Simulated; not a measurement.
# TiSi: how settings move the results, part 2 of 2

Aim, for TiSi: see how the mixing preconditioner moves the results, then sweep the SCF method.

DFT PBEsol, scalar-relativistic, plane waves, PAW. The steps go on from the part before.

## (7) What the mixing preconditioner changes

Each run starts from the atoms' densities, without the program's better default start.

```
mixing preconditioner  converged  SCF cycles  energy above the lowest (meV/atom)  CPU time
                 none        yes           7                                0.00      40 s
               kerker        yes           7                                0.00      38 s
                 ldos        yes           7                                0.00      43 s
         local-kerker        yes           7                                0.00      51 s
```

The times were taken beside other jobs on the same host; read them as orders of magnitude.

Residual dr2 (eV) at cycles 1, 3, 5 and 9:

```
mixing preconditioner        1        3        5     9
                 none  5.7e-01  1.4e-01  5.6e-05  done
               kerker  5.7e-01  2.8e-02  2.2e-05  done
                 ldos  5.7e-01  1.0e-02  1.9e-06  done
         local-kerker  5.7e-01  1.7e-02  5.1e-06  done
```

## (8) SCF method set to broyden

Contents of input.yaml:

```yaml
crystal:
  lattice:
    - [3.798949, 0.0, 0.0]
    - [0.0, 1.806697, 2.139481]
    - [0.0, -1.806697, 2.139481]
  atoms:
    - { symbol: Ti, position: [0.0, 0.044836, 0.044836] }
    - { symbol: Si, position: [0.5, 0.556664, 0.556664] }
basis:
  ecutwfc: 420
kpoints:
  mp_grid: { grid: [12, 16, 16] }
hamiltonian:
  xc: pbesol
scf:
  occupations: { method: gaussian, width: 0.1 }
  mixing: { algorithm: broyden }
  max_iter: 120
  lower_state_search: "off"
  initial_density: { chi_scale: 0, normalization: atom }
output:
  forces: true
  stress: true
  eigenvalues: true
```

The run is started by

```sh
> dft run input.yaml --threads 1 --pin off --max-ram 2560MiB --backend cpu --events-out ev --progress --plain --runs-dir out
```

What it wrote, cut to the lines that bear on the results:

```text
Warning: RAYON_NUM_THREADS=1 ignored (pool sized by the plan → 1); use --threads N
[...]
Pseudopotentials: kind: paw
Pseudopotential: Ti, paw, valence charge 12, recommended cutoff 420 eV (normal), Ti.paw
Pseudopotential: Si, paw, valence charge 4, recommended cutoff 420 eV (normal), Si.paw
Functional definition: PBEsol
[...]
Crystal: 2 atoms, lattice volume = 29.369 Å³
Basis set: ecut = 420 eV, 573 PW (Γ), exchange–correlation on 54×40×40 points (8 copies of the dense FFT grid, shifted against one another)
Bands: 12, of which v1, the nominal top of the filled ones, is band 8 counted from 1 (7 counted from 0)
Symmetry: 4 space group operations
Space group: Amm2 (ITA 38), of the structure as read, at distance tolerance 3.1e-5 Å
k-points: 511 of 3072 (time reversal used)
[...]
SCF converged after 8 iterations
Stability not checked: this state was not tested for a lower state beside it, because the mixer in use, unlike msr1, does not test its closes by its own steps (another_mixer; see scf.mixing.algorithm and scf.lower_state_search)
Free energy (F): -3096.615525 eV
[...]
E sigma→0 (E₀):  -3096.612244 eV
Entropy (-TS):   -0.006563 eV (-3.282 meV/atom)
Fermi energy:    13.167341 eV
[...]
--- Forces (eV/Å), atoms counted from 1 ---
  atom   1  Ti    -0.00000000     0.00000000     0.03620638
  atom   2  Si     0.00000000    -0.00000000    -0.03620597
[...]
--- Stress (GPa, compression-positive) ---
       -3.825284      -0.000000      -0.000000
       -0.000000      -3.956033       0.000000
       -0.000000       0.000000      -5.590177
  P = ⅓ Tr σ = -4.4572 GPa (-44.572 kbar)
--- Band table (eV; the first three rows and the last of 511) ---
  k-point 0: bands = ["-43.2487", "-19.7643", "-19.3651", "-19.2524", "1.5346", "10.8064", "11.5961", "12.1194", "14.8256", "15.5397", "16.0010", "18.3252"]
[...]
```

Wall time 50 s (1 thread of Intel Xeon at 2.50GHz (Skylake/Cascade Lake), shared host); peak memory 0.52 GiB.

Read-out: -1548.3061 eV/atom at zero smearing, pressure -4.46 GPa, largest force 0.036 eV/Å and no gap on the mesh.

## (9) SCF method: msr1

input.yaml, as its differences from that of step 8:

```diff
@@ -16,3 +16,3 @@
   occupations: { method: gaussian, width: 0.1 }
-  mixing: { algorithm: broyden }
+  mixing: { algorithm: msr1 }
   max_iter: 120
```

The run is started by

```sh
> dft run input.yaml --threads 1 --pin off --max-ram 2560MiB --backend cpu --events-out ev --progress --plain --runs-dir out
```

What it wrote, cut to the lines that bear on the results:

```text
Warning: RAYON_NUM_THREADS=1 ignored (pool sized by the plan → 1); use --threads N
[...]
Pseudopotentials: kind: paw
Pseudopotential: Ti, paw, valence charge 12, recommended cutoff 420 eV (normal), Ti.paw
Pseudopotential: Si, paw, valence charge 4, recommended cutoff 420 eV (normal), Si.paw
Functional definition: PBEsol
[...]
Crystal: 2 atoms, lattice volume = 29.369 Å³
Basis set: ecut = 420 eV, 573 PW (Γ), exchange–correlation on 54×40×40 points (8 copies of the dense FFT grid, shifted against one another)
Bands: 12, of which v1, the nominal top of the filled ones, is band 8 counted from 1 (7 counted from 0)
Symmetry: 4 space group operations
Space group: Amm2 (ITA 38), of the structure as read, at distance tolerance 3.1e-5 Å
k-points: 511 of 3072 (time reversal used)
[...]
SCF iter   1: F=—  HF=-3096.821665 eV  |F-HF|=—  |Δ(HF+E_count)|=         —  Δρ=4.63e-2  dr2=5.72e-1  ethr=3.10e-3  ⟨swp⟩=5.0  Hψ=31494  notcnv=0
[...]
SCF iter   7: F=-3096.615525 eV  HF=-3096.615525 eV  |F-HF|=4.28e-8  |Δ(HF+E_count)|=   7.50e-7  Δρ=1.59e-5  dr2=5.57e-8  ethr=6.25e-10  ⟨swp⟩=3.6  Hψ=23774  notcnv=0
[...]
SCF converged after 7 iterations
Free energy (F): -3096.615525 eV
[...]
E sigma→0 (E₀):  -3096.612244 eV
Entropy (-TS):   -0.006563 eV (-3.282 meV/atom)
Fermi energy:    13.167318 eV
[...]
--- Forces (eV/Å), atoms counted from 1 ---
  atom   1  Ti    -0.00000000     0.00000000     0.03627878
  atom   2  Si     0.00000000    -0.00000000    -0.03616296
[...]
--- Stress (GPa, compression-positive) ---
       -3.824597      -0.000000      -0.000000
       -0.000000      -3.956079       0.000000
       -0.000000       0.000000      -5.590705
  P = ⅓ Tr σ = -4.4571 GPa (-44.571 kbar)
--- Band table (eV; the first three rows and the last of 511) ---
  k-point 0: bands = ["-43.2487", "-19.7643", "-19.3652", "-19.2526", "1.5346", "10.8064", "11.5961", "12.1193", "14.8256", "15.5397", "16.0009", "18.3252"]
[...]
```

It took 36 s on 1 thread of Intel Xeon at 2.50GHz (Skylake/Cascade Lake), shared host; peak memory 0.52 GiB.

Read-out: -1548.3061 eV/atom at zero smearing, pressure -4.46 GPa, largest force 0.036 eV/Å and no gap on the mesh.

## (10) SCF method set to direct-min

input.yaml, as its differences from that of step 9:

```diff
@@ -16,6 +16,3 @@
   occupations: { method: gaussian, width: 0.1 }
-  mixing: { algorithm: msr1 }
-  max_iter: 120
-  lower_state_search: "off"
-  initial_density: { chi_scale: 0, normalization: atom }
+  algorithm: direct_min
 output:
```

The run is started by

```sh
> dft run input.yaml --threads 1 --pin off --max-ram 2560MiB --backend cpu --events-out ev --progress --plain --runs-dir out
```

What it wrote, cut to the lines that bear on the results:

```text
Warning: RAYON_NUM_THREADS=1 ignored (pool sized by the plan → 1); use --threads N
[...]
Pseudopotentials: kind: paw
Pseudopotential: Ti, paw, valence charge 12, recommended cutoff 420 eV (normal), Ti.paw
Pseudopotential: Si, paw, valence charge 4, recommended cutoff 420 eV (normal), Si.paw
Functional definition: PBEsol
[...]
Crystal: 2 atoms, lattice volume = 29.369 Å³
Basis set: ecut = 420 eV, 573 PW (Γ), exchange–correlation on 54×40×40 points (8 copies of the dense FFT grid, shifted against one another)
Bands: 12, of which v1, the nominal top of the filled ones, is band 8 counted from 1 (7 counted from 0)
Symmetry: 4 space group operations
Space group: Amm2 (ITA 38), of the structure as read, at distance tolerance 3.1e-5 Å
k-points: 511 of 3072 (time reversal used)
[...]
SCF converged after 5 iterations
Stability not checked: this state was not tested for a lower state beside it, because a direct minimisation reached the state, and no test of it is asked (direct_minimisation; see scf.lower_state_search)
Free energy (F): -3096.615525 eV
[...]
E sigma→0 (E₀):  -3096.612244 eV
Entropy (-TS):   -0.006563 eV (-3.282 meV/atom)
Fermi energy:    13.167356 eV
[...]
--- Forces (eV/Å), atoms counted from 1 ---
  atom   1  Ti    -0.00000000     0.00000000     0.03620346
  atom   2  Si     0.00000000    -0.00000000    -0.03620481
[...]
--- Stress (GPa, compression-positive) ---
       -3.825543      -0.000000      -0.000000
       -0.000000      -3.955750       0.000000
       -0.000000       0.000000      -5.589798
  P = ⅓ Tr σ = -4.4570 GPa (-44.570 kbar)
--- Band table (eV; the first three rows and the last of 511) ---
  k-point 0: bands = ["-43.2487", "-19.7643", "-19.3651", "-19.2524", "1.5346", "10.8064", "11.5961", "12.1194", "14.8256", "15.5398", "16.0011", "18.3251"]
[...]
```

Wall time 72 s (1 thread of Intel Xeon at 2.50GHz (Skylake/Cascade Lake), shared host); peak memory 0.69 GiB.

This run gives -1548.3061 eV/atom at zero smearing, pressure -4.46 GPa, largest force 0.036 eV/Å and no gap on the mesh.

## (11) SCF method set to davidson

input.yaml, as its differences from that of step 10:

```diff
@@ -16,3 +16,3 @@
   occupations: { method: gaussian, width: 0.1 }
-  algorithm: direct_min
+  eigensolver: { kind: davidson }
 output:
```

The run is started by

```sh
> dft run input.yaml --threads 1 --pin off --max-ram 2560MiB --backend cpu --events-out ev --progress --plain --runs-dir out
```

What it wrote, cut to the lines that bear on the results:

```text
Warning: RAYON_NUM_THREADS=1 ignored (pool sized by the plan → 1); use --threads N
[...]
Pseudopotentials: kind: paw
Pseudopotential: Ti, paw, valence charge 12, recommended cutoff 420 eV (normal), Ti.paw
Pseudopotential: Si, paw, valence charge 4, recommended cutoff 420 eV (normal), Si.paw
Functional definition: PBEsol
[...]
Crystal: 2 atoms, lattice volume = 29.369 Å³
Basis set: ecut = 420 eV, 573 PW (Γ), exchange–correlation on 54×40×40 points (8 copies of the dense FFT grid, shifted against one another)
Bands: 12, of which v1, the nominal top of the filled ones, is band 8 counted from 1 (7 counted from 0)
Symmetry: 4 space group operations
Space group: Amm2 (ITA 38), of the structure as read, at distance tolerance 3.1e-5 Å
k-points: 511 of 3072 (time reversal used)
[...]
SCF iter   1: F=—  HF=-3096.618006 eV  |F-HF|=—  |Δ(HF+E_count)|=         —  Δρ=6.73e-3  dr2=1.00e-2  ethr=1.77e-3  ⟨swp⟩=5.2  Hψ=25774  notcnv=0
[...]
SCF iter   7: F=-3096.615525 eV  HF=-3096.615525 eV  |F-HF|=1.44e-8  |Δ(HF+E_count)|=   2.21e-8  Δρ=6.00e-6  dr2=1.63e-8  ethr=1.03e-9  ⟨swp⟩=3.9  Hψ=12244  notcnv=0  defer=1
[...]
SCF converged after 7 iterations
Free energy (F): -3096.615525 eV
[...]
E sigma→0 (E₀):  -3096.612244 eV
Entropy (-TS):   -0.006563 eV (-3.282 meV/atom)
Fermi energy:    13.167320 eV
[...]
--- Forces (eV/Å), atoms counted from 1 ---
  atom   1  Ti    -0.00000000     0.00000000     0.03621012
  atom   2  Si     0.00000000    -0.00000000    -0.03620576
[...]
--- Stress (GPa, compression-positive) ---
       -3.825001      -0.000000      -0.000000
       -0.000000      -3.955973       0.000000
       -0.000000       0.000000      -5.590352
  P = ⅓ Tr σ = -4.4571 GPa (-44.571 kbar)
--- Band table (eV; the first three rows and the last of 511) ---
  k-point 0: bands = ["-43.2488", "-19.7644", "-19.3652", "-19.2525", "1.5346", "10.8064", "11.5961", "12.1193", "14.8255", "15.5397", "16.0010", "18.3252"]
[...]
```

It took 50 s on 1 thread of Intel Xeon at 2.50GHz (Skylake/Cascade Lake), shared host; peak memory 0.42 GiB.

Read-out: -1548.3061 eV/atom at zero smearing, pressure -4.46 GPa, largest force 0.036 eV/Å and no gap on the mesh.

## (12) The sweep of the SCF method side by side

Broyden and MSR1 are mixers and start from plain atomic densities here; direct minimisation and the Davidson eigensolver start from the program's default start, so the two pairs are not like for like.

```
SCF method  converged  SCF cycles  energy above the lowest (meV/atom)  CPU time
   broyden        yes           8                                0.00      50 s
      msr1        yes           7                                0.00      36 s
direct-min        yes           5                                0.00      72 s
  davidson        yes           7                                0.00      50 s
```

CPU times come from a shared host, so they are rough.

Residual dr2 (eV) at cycles 1, 3, 5 and 9:

```
SCF method        1        3        5     9
   broyden  5.7e-01  1.2e-01  7.6e-06  done
      msr1  5.7e-01  4.2e-01  1.1e-05  done
direct-min  1.0e-02  6.0e-05  6.8e-09  done
  davidson  1.0e-02  2.6e-04  9.3e-07  done
```

## (13) Outcome

This closing draws on all 2 parts.

```
                            quantity                                       value
fewest cycles, mixing preconditioner  7 with none, kerker, ldos and local-kerker
           fewest cycles, SCF method                           5 with direct-min
```

**Reading.** The mixing preconditioner leaves the count of cycles at 7. All converged runs end on the same energy: here the setting changes the path, not the answer. Cycles by SCF method: 5 for direct-min, up to 8 for broyden. Cycles differ in cost: the least time, 36 s, goes to msr1, and the two pairs had different starts.
